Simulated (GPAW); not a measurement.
Crystal: LiRh.

```
CELL_PARAMETERS angstrom
2.65230 0.00000 0.00000
-1.32615 2.29696 0.00000
0.00000 0.00000 4.32660
ATOMIC_POSITIONS crystal
Rh 0.66667 0.33333 0.00000
Li 0.00000 0.00000 0.50000
```

The cell comes from a database or a generator and needn't be the stable form of this composition.

| Property | Result |
| --- | --- |
| Program | GPAW 26.7.0 |
| Task | relaxation of cell and atoms |
| Functional | SCAN |
| Dispersion | D3(BJ) |
| Potentials or basis | GPAW PAW data sets (gpaw-data 1.2.1) |
| Cutoff | 800 eV |
| Basis | pw |
| k mesh | 8 × 8 × 5 |
| Occupations | fermi-dirac, width 0.05 eV |
| Spin | no spin polarisation |

At the start: pressure -3.1 GPa; volume 13.18 Å³/atom.

Question: How do energy, volume and symmetry change on relaxing?

Answer: Over 11 steps the energy falls by 3.3 meV/atom and the volume is 12.87 Å³/atom (-2.3 %); space group P-6m2 (No. 187, to 0.05 Å).

The path:
```csv
step,energy change (eV),largest force (eV/Å),pressure (GPa),volume (Å³)
1,0.0000,0.0000,-3.06,26.36
2,-0.0020,0.0000,-2.57,26.26
3,-0.0047,0.0000,-1.63,26.08
4,-0.0064,0.0000,-0.37,25.85
5,-0.0059,0.0000,1.00,25.60
6,-0.0059,0.0000,0.95,25.61
7,-0.0061,0.0000,0.86,25.63
8,-0.0062,0.0000,0.72,25.65
9,-0.0063,0.0000,0.55,25.67
10,-0.0064,0.0000,0.36,25.71
11,-0.0065,0.0000,0.15,25.74
```

Final structure:
```
Rh Li
1.0
     2.62776    0.00000    0.00000
    -1.31388    2.27570    0.00000
     0.00000    0.00000    4.30439
Rh Li
1 1
Direct
  0.66667 0.33333 0.00000
  0.00000 0.00000 0.50000
```

Caveat: the real-space grid changes only in steps as the cell moves; the PAW data sets were made with another functional, which shifts forces and pressure a little; pairwise dispersion overbinds metals, which lowers pressure and volume.

Timing: the SCAN+D3(BJ) cell relaxation behind this (2 atoms in its input) took 8 min (wall time) on one thread of Arm Neoverse V2. The host was shared with other jobs, which can slow a run.
